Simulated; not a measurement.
# SnBi3: a listed cell, distorted in several ways

Aim: see how energy, forces, stress and gap of SnBi3 answer to random distortions, distortions that keep the symmetry. Nothing is relaxed unless a step says so.

Method: DFT PBEsol, scalar-relativistic, plane waves, PAW.

1 further run of the same task is left out (it didn't finish).

### 1 Starting point

The structure is tetragonal, space group I4/mmm (No. 139). Conventional cell: a = 4.701 Å, b = 4.701 Å, c = 11.328 Å, α = 90.00°, β = 90.00°, γ = 90.00°. Sn (site symmetry 4/mmm) is surrounded by 12 Bi at 3.32 to 3.68 Å. Bi (site symmetry 4/mmm) has 4 Sn at 3.32 Å and 8 Bi at 3.68 Å as nearest neighbours. Around Bi (site symmetry -4m2) lie 8 Bi at 3.32 to 3.68 Å and 4 Sn at 3.68 Å.

Structure file:

```
CELL_PARAMETERS angstrom
-2.35058 2.35058 5.66404
2.35058 -2.35058 5.66404
2.35058 2.35058 -5.66404
ATOMIC_POSITIONS crystal
Sn 0.00000 0.00000 0.00000
Bi 0.50000 0.50000 0.00000
Bi 0.25000 0.75000 0.50000
Bi 0.75000 0.25000 0.50000
```

The structure comes from the Materials Project (structure only).

### 2 A random distortion, cell strained

The change: strain xx, yy, zz, yz, xz, xy = +3.6, +0.9, +4.2, -1.2, -1.3, +2.0 %; atoms moved by 0.03 Å root mean square, at most 0.04 Å.

input.yaml reads:

```yaml
crystal:
  lattice:
    - [-2.4646965344, 2.2576068083, 5.903934585]
    - [2.3121071621, -2.3912782703, 5.8960836444]
    - [2.5587197744, 2.4853015103, -5.9594082966]
  atoms:
    - { symbol: Sn, position: [0.0007304705, 0.0040445448, 0.0003488499] }
    - { symbol: Bi, position: [0.50057594, 0.4926587485, -0.0013698741] }
    - { symbol: Bi, position: [0.2446494403, 0.7515881503, 0.4953883742] }
    - { symbol: Bi, position: [0.7540441491, 0.2517085564, 0.50563265] }
basis:
  ecutwfc: 420
kpoints:
  mp_grid: { grid: [8, 8, 10] }
hamiltonian:
  xc: pbesol
scf:
  occupations: { method: gaussian, width: 0.1 }
output:
  forces: true
  stress: true
  eigenvalues: true
  populations: true
```

Started as:

```sh
$ dft run input.yaml --threads 1 --pin off --max-ram 1331MiB --backend cpu --events-out ev --progress --plain --runs-dir out
```

Output, cut to the lines that bear on the results:

```text
Warning: RAYON_NUM_THREADS=1 ignored (pool sized by the plan → 1); use --threads N
[...]
Pseudopotentials: kind: paw
Pseudopotential: Sn, paw, valence charge 14, recommended cutoff 420 eV (normal), Sn.paw
Pseudopotential: Bi, paw, valence charge 15, recommended cutoff 420 eV (normal), Bi.paw
Functional definition: PBEsol
[...]
Crystal: 4 atoms, lattice volume = 136.209 Å³
Basis set: ecut = 420 eV, 2659 PW (Γ), FFT grids on a1+a3, a2+a3, −a1−a2−a3, exchange–correlation on 64×72×96 points (8 copies of the dense FFT grid, shifted against one another)
Bands: 36, of which v1, the nominal top of the filled ones, is band 30 counted from 1 (29 counted from 0)
Symmetry: 1 space group operations
Space group: P1 (ITA 1), of the structure as read, at distance tolerance 5.1e-5 Å
k-points: 324 of 640 (time reversal used)
[...]
SCF iter   1: F=—  HF=-42675.007894 eV  |F-HF|=—  |Δ(HF+E_count)|=         —  Δρ=2.50e-3  dr2=1.43e-2  ethr=1.77e-3  ⟨swp⟩=7.2  Hψ=51189  notcnv=0
[...]
SCF iter   7: F=-42675.004163 eV  HF=-42675.004163 eV  |F-HF|=8.00e-9  |Δ(HF+E_count)|=   2.56e-8  Δρ=2.96e-6  dr2=1.77e-8  ethr=1.69e-10  ⟨swp⟩=9.6  Hψ=56541  notcnv=0
[...]
SCF converged after 7 iterations
Free energy (F): -42675.004163 eV
[...]
E sigma→0 (E₀):  -42674.997843 eV
Entropy (-TS):   -0.012641 eV (-3.160 meV/atom)
Fermi energy:    9.610201 eV
[...]
--- Forces (eV/Å), atoms counted from 1 ---
  atom   1  Sn    -0.00791979     0.01148810     0.03619974
  atom   2  Bi    -0.01886488     0.00962560    -0.03057340
  atom   3  Bi    -0.00684307    -0.03138347    -0.01402706
  atom   4  Bi     0.03362701     0.01027029     0.00840188
[...]
--- Stress (GPa, compression-positive) ---
       -5.308684      -1.074438      -0.091715
       -1.074438      -5.176774      -0.126408
       -0.091715      -0.126408      -5.522873
  P = ⅓ Tr σ = -5.3361 GPa (-53.361 kbar)
--- Band table (eV; the first three rows and the last of 324) ---
[...]
--- Löwdin populations: 4 sites ---
  site symbol       q [e]
     0     Sn     14.0122
     1     Bi     14.9500
     2     Bi     14.9454
     3     Bi     14.9452
  spilling = 0.002496 (of n_electrons = 59.000000)
```

Wall time 82 s (1 thread of an x86-64 CPU, shared host); peak memory 1.2 GiB.

Per atom:

| atom | Löwdin electrons |
| --- | --- |
| Sn1 | 14.01 |
| Bi2 | 14.95 |
| Bi3 | 14.95 |
| Bi4 | 14.95 |

### 3 A change within the space group

What differs from the listed cell: strain xx, yy, zz, yz, xz, xy = +0.5, +0.5, -8.5, +0.0, +0.0, +0.0 %.

input.yaml reads:

```yaml
crystal:
  lattice:
    - [-2.3614171784, 2.3614171784, 5.1803921974]
    - [2.3614171784, -2.3614171784, 5.1803921974]
    - [2.3614171784, 2.3614171784, -5.1803921974]
  atoms:
    - { symbol: Sn, position: [0.0, 0.0, 0.0] }
    - { symbol: Bi, position: [0.5, 0.5, 0.0] }
    - { symbol: Bi, position: [0.25, 0.75, 0.5] }
    - { symbol: Bi, position: [0.75, 0.25, 0.5] }
basis:
  ecutwfc: 420
kpoints:
  mp_grid: { grid: [12, 12, 12] }
hamiltonian:
  xc: pbesol
scf:
  occupations: { method: gaussian, width: 0.1 }
output:
  forces: true
  stress: true
  eigenvalues: true
  populations: true
```

Started as:

```sh
$ dft run input.yaml --threads 1 --pin off --max-ram 1331MiB --backend cpu --events-out ev --progress --plain --runs-dir out
```

Output, cut to the lines that bear on the results:

```text
Warning: RAYON_NUM_THREADS=1 ignored (pool sized by the plan → 1); use --threads N
[...]
Pseudopotentials: kind: paw
Pseudopotential: Sn, paw, valence charge 14, recommended cutoff 420 eV (normal), Sn.paw
Pseudopotential: Bi, paw, valence charge 15, recommended cutoff 420 eV (normal), Bi.paw
Functional definition: PBEsol
[...]
Crystal: 4 atoms, lattice volume = 115.549 Å³
Basis set: ecut = 420 eV, 2257 PW (Γ), exchange–correlation on 90×90×90 points (8 copies of the dense FFT grid, shifted against one another)
Bands: 36, of which v1, the nominal top of the filled ones, is band 30 counted from 1 (29 counted from 0)
Symmetry: 16 space group operations
Space group: I4/mmm (ITA 139), of the structure as read, at distance tolerance 4.9e-5 Å
k-points: 163 of 1728
[...]
SCF iter   1: F=—  HF=-42675.348633 eV  |F-HF|=—  |Δ(HF+E_count)|=         —  Δρ=1.93e-3  dr2=4.54e-3  ethr=1.77e-3  ⟨swp⟩=6.8  Hψ=26052  notcnv=0
[...]
SCF converged after 6 iterations
Free energy (F): -42675.346796 eV
[...]
E sigma→0 (E₀):  -42675.338907 eV
Entropy (-TS):   -0.015777 eV (-3.944 meV/atom)
Fermi energy:    12.180145 eV
[...]
--- Forces (eV/Å), atoms counted from 1 ---
  atom   1  Sn     0.00000000     0.00000000     0.00000000
  atom   2  Bi     0.00000000     0.00000000     0.00000000
  atom   3  Bi     0.00000000    -0.00000000     0.00000000
  atom   4  Bi     0.00000000    -0.00000000     0.00000000
[...]
--- Stress (GPa, compression-positive) ---
        1.342927       0.000000       0.000000
        0.000000       1.342927      -0.000000
        0.000000       0.000000       1.049601
  P = ⅓ Tr σ = 1.2452 GPa (12.452 kbar)
--- Band table (eV; the first three rows and the last of 163) ---
[...]
--- Löwdin populations: 4 sites ---
  site symbol       q [e]
     0     Sn     14.0568
     1     Bi     14.8984
     2     Bi     14.9204
     3     Bi     14.9204
  spilling = 0.003458 (of n_electrons = 59.000000)
```

Wall time 23 s (1 thread of an x86-64 CPU, shared host); peak memory 0.76 GiB.

By site:

| atom | Löwdin electrons |
| --- | --- |
| Sn1 | 14.06 |
| Bi2 | 14.90 |
| Bi3 | 14.92 |
| Bi4 | 14.92 |

The Löwdin counts miss 0.20 of the 59 electrons, which the atomic orbitals do not span, so they are no charges.

### 4 A distortion that keeps the symmetry

What differs from the listed cell: strain xx, yy, zz, yz, xz, xy = -0.4, -0.4, +8.6, +0.0, +0.0, +0.0 %.

Edit input.yaml of step 3 so:

```diff
@@ -2,5 +2,5 @@
   lattice:
-    - [-2.3614171784, 2.3614171784, 5.1803921974]
-    - [2.3614171784, -2.3614171784, 5.1803921974]
-    - [2.3614171784, 2.3614171784, -5.1803921974]
+    - [-2.3402619494, 2.3402619494, 6.1489438924]
+    - [2.3402619494, -2.3402619494, 6.1489438924]
+    - [2.3402619494, 2.3402619494, -6.1489438924]
   atoms:
```

Started as:

```sh
$ dft run input.yaml --threads 1 --pin off --max-ram 1331MiB --backend cpu --events-out ev --progress --plain --runs-dir out
```

Output, cut to the lines that bear on the results:

```text
Warning: RAYON_NUM_THREADS=1 ignored (pool sized by the plan → 1); use --threads N
[...]
Pseudopotentials: kind: paw
Pseudopotential: Sn, paw, valence charge 14, recommended cutoff 420 eV (normal), Sn.paw
Pseudopotential: Bi, paw, valence charge 15, recommended cutoff 420 eV (normal), Bi.paw
Functional definition: PBEsol
[...]
Crystal: 4 atoms, lattice volume = 134.707 Å³
Basis set: ecut = 420 eV, 2621 PW (Γ), FFT grids on a1+a3, a2+a3, a3, exchange–correlation on 64×64×96 points (8 copies of the dense FFT grid, shifted against one another)
Bands: 36, of which v1, the nominal top of the filled ones, is band 30 counted from 1 (29 counted from 0)
Symmetry: 16 space group operations
Space group: I4/mmm (ITA 139), of the structure as read, at distance tolerance 5.1e-5 Å
k-points: 163 of 1728
[...]
SCF converged after 7 iterations
Free energy (F): -42675.033527 eV
[...]
E sigma→0 (E₀):  -42675.026438 eV
Entropy (-TS):   -0.014178 eV (-3.544 meV/atom)
Fermi energy:    9.756734 eV
[...]
--- Forces (eV/Å), atoms counted from 1 ---
  atom   1  Sn     0.00000000     0.00000000     0.00000000
  atom   2  Bi     0.00000000     0.00000000    -0.00000000
  atom   3  Bi     0.00000000    -0.00000000    -0.00000000
  atom   4  Bi    -0.00000000    -0.00000000     0.00000000
[...]
--- Stress (GPa, compression-positive) ---
       -4.075856      -0.000000      -0.000000
       -0.000000      -4.075856      -0.000000
       -0.000000       0.000000      -5.568855
  P = ⅓ Tr σ = -4.5735 GPa (-45.735 kbar)
--- Band table (eV; the first three rows and the last of 163) ---
[...]
--- Löwdin populations: 4 sites ---
  site symbol       q [e]
     0     Sn     14.0048
     1     Bi     14.9522
     2     Bi     14.9470
     3     Bi     14.9470
  spilling = 0.002526 (of n_electrons = 59.000000)
```

It took 26 s on 1 thread of an x86-64 CPU, shared host; peak memory 0.79 GiB.

By site:

| atom | Löwdin electrons |
| --- | --- |
| Sn1 | 14.00 |
| Bi2 | 14.95 |
| Bi3 | 14.95 |
| Bi4 | 14.95 |

### 5 A change within the space group

What differs from the listed cell: strain xx, yy, zz, yz, xz, xy = +6.0, +6.0, -3.0, +0.0, +0.0, +0.0 %.

Edit input.yaml of step 4 so:

```diff
@@ -2,5 +2,5 @@
   lattice:
-    - [-2.3402619494, 2.3402619494, 6.1489438924]
-    - [2.3402619494, -2.3402619494, 6.1489438924]
-    - [2.3402619494, 2.3402619494, -6.1489438924]
+    - [-2.4922270111, 2.4922270111, 5.4955963017]
+    - [2.4922270111, -2.4922270111, 5.4955963017]
+    - [2.4922270111, 2.4922270111, -5.4955963017]
   atoms:
@@ -22,2 +22 @@
   eigenvalues: true
-  populations: true
```

Started as:

```sh
$ dft run input.yaml --threads 1 --pin off --max-ram 1331MiB --backend cpu --events-out ev --progress --plain --runs-dir out
```

Output, cut to the lines that bear on the results:

```text
Warning: RAYON_NUM_THREADS=1 ignored (pool sized by the plan → 1); use --threads N
[...]
Pseudopotentials: kind: paw
Pseudopotential: Sn, paw, valence charge 14, recommended cutoff 420 eV (normal), Sn.paw
Pseudopotential: Bi, paw, valence charge 15, recommended cutoff 420 eV (normal), Bi.paw
Functional definition: PBEsol
[...]
Crystal: 4 atoms, lattice volume = 136.537 Å³
Basis set: ecut = 420 eV, 2623 PW (Γ), exchange–correlation on 90×90×90 points (8 copies of the dense FFT grid, shifted against one another)
Bands: 36, of which v1, the nominal top of the filled ones, is band 30 counted from 1 (29 counted from 0)
Symmetry: 16 space group operations
Space group: I4/mmm (ITA 139), of the structure as read, at distance tolerance 5.1e-5 Å
k-points: 163 of 1728
[...]
SCF iter   1: F=—  HF=-42674.967598 eV  |F-HF|=—  |Δ(HF+E_count)|=         —  Δρ=1.98e-3  dr2=5.40e-3  ethr=1.77e-3  ⟨swp⟩=6.8  Hψ=26036  notcnv=0
[...]
SCF iter   7: F=-42674.965901 eV  HF=-42674.965901 eV  |F-HF|=4.07e-9  |Δ(HF+E_count)|=   1.04e-8  Δρ=2.20e-6  dr2=7.24e-9  ethr=1.69e-10  ⟨swp⟩=9.0  Hψ=24237  notcnv=0
[...]
SCF converged after 7 iterations
Free energy (F): -42674.965901 eV
[...]
E sigma→0 (E₀):  -42674.956680 eV
Entropy (-TS):   -0.018442 eV (-4.611 meV/atom)
Fermi energy:    9.621122 eV
[...]
--- Forces (eV/Å), atoms counted from 1 ---
  atom   1  Sn     0.00000000     0.00000000     0.00000000
  atom   2  Bi     0.00000000     0.00000000    -0.00000000
  atom   3  Bi     0.00000000     0.00000000     0.00000000
  atom   4  Bi     0.00000000     0.00000000     0.00000000
[...]
--- Stress (GPa, compression-positive) ---
       -6.070747      -0.000000       0.000000
       -0.000000      -6.070747      -0.000000
       -0.000000       0.000000      -5.487848
  P = ⅓ Tr σ = -5.8764 GPa (-58.764 kbar)
--- Band table (eV; the first three rows and the last of 163) ---
[...]
```

Run time: 23 s. Hardware: 1 thread of an x86-64 CPU, shared host; peak memory 0.85 GiB.

### 6 Summary of results

| step | case | energy (meV/atom) | pressure (GPa) | largest force (eV/Å) | gap on the mesh (eV) |
| --- | --- | --- | --- | --- | --- |
| 2 | a random distortion, cell strained | +0.0 | -5.3 | 0.04 | 0.00 |
| 3 | a change within the space group | -85.3* | 1.2 | 0.00 | 0.00 |
| 4 | a distortion that keeps the symmetry | -7.1* | -4.6 | 0.00 | 0.00 |
| 5 | a change within the space group | +10.3* | -5.9 | 0.00 | 0.00 |

Energies are counted from step 2, with the smearing taken to zero; a star marks another k mesh, which can shift energies by itself, so starred rows don't rank against the others. A gap of 0.00 means none on the mesh at this level.

What this shows: The pressure is 1.2 GPa in the smallest cell and -5.9 GPa in the largest; between them shape and moved atoms count too. The distorted cells of the listed formula and level show no gap on the mesh. Spin-orbit coupling is left out for Bi.
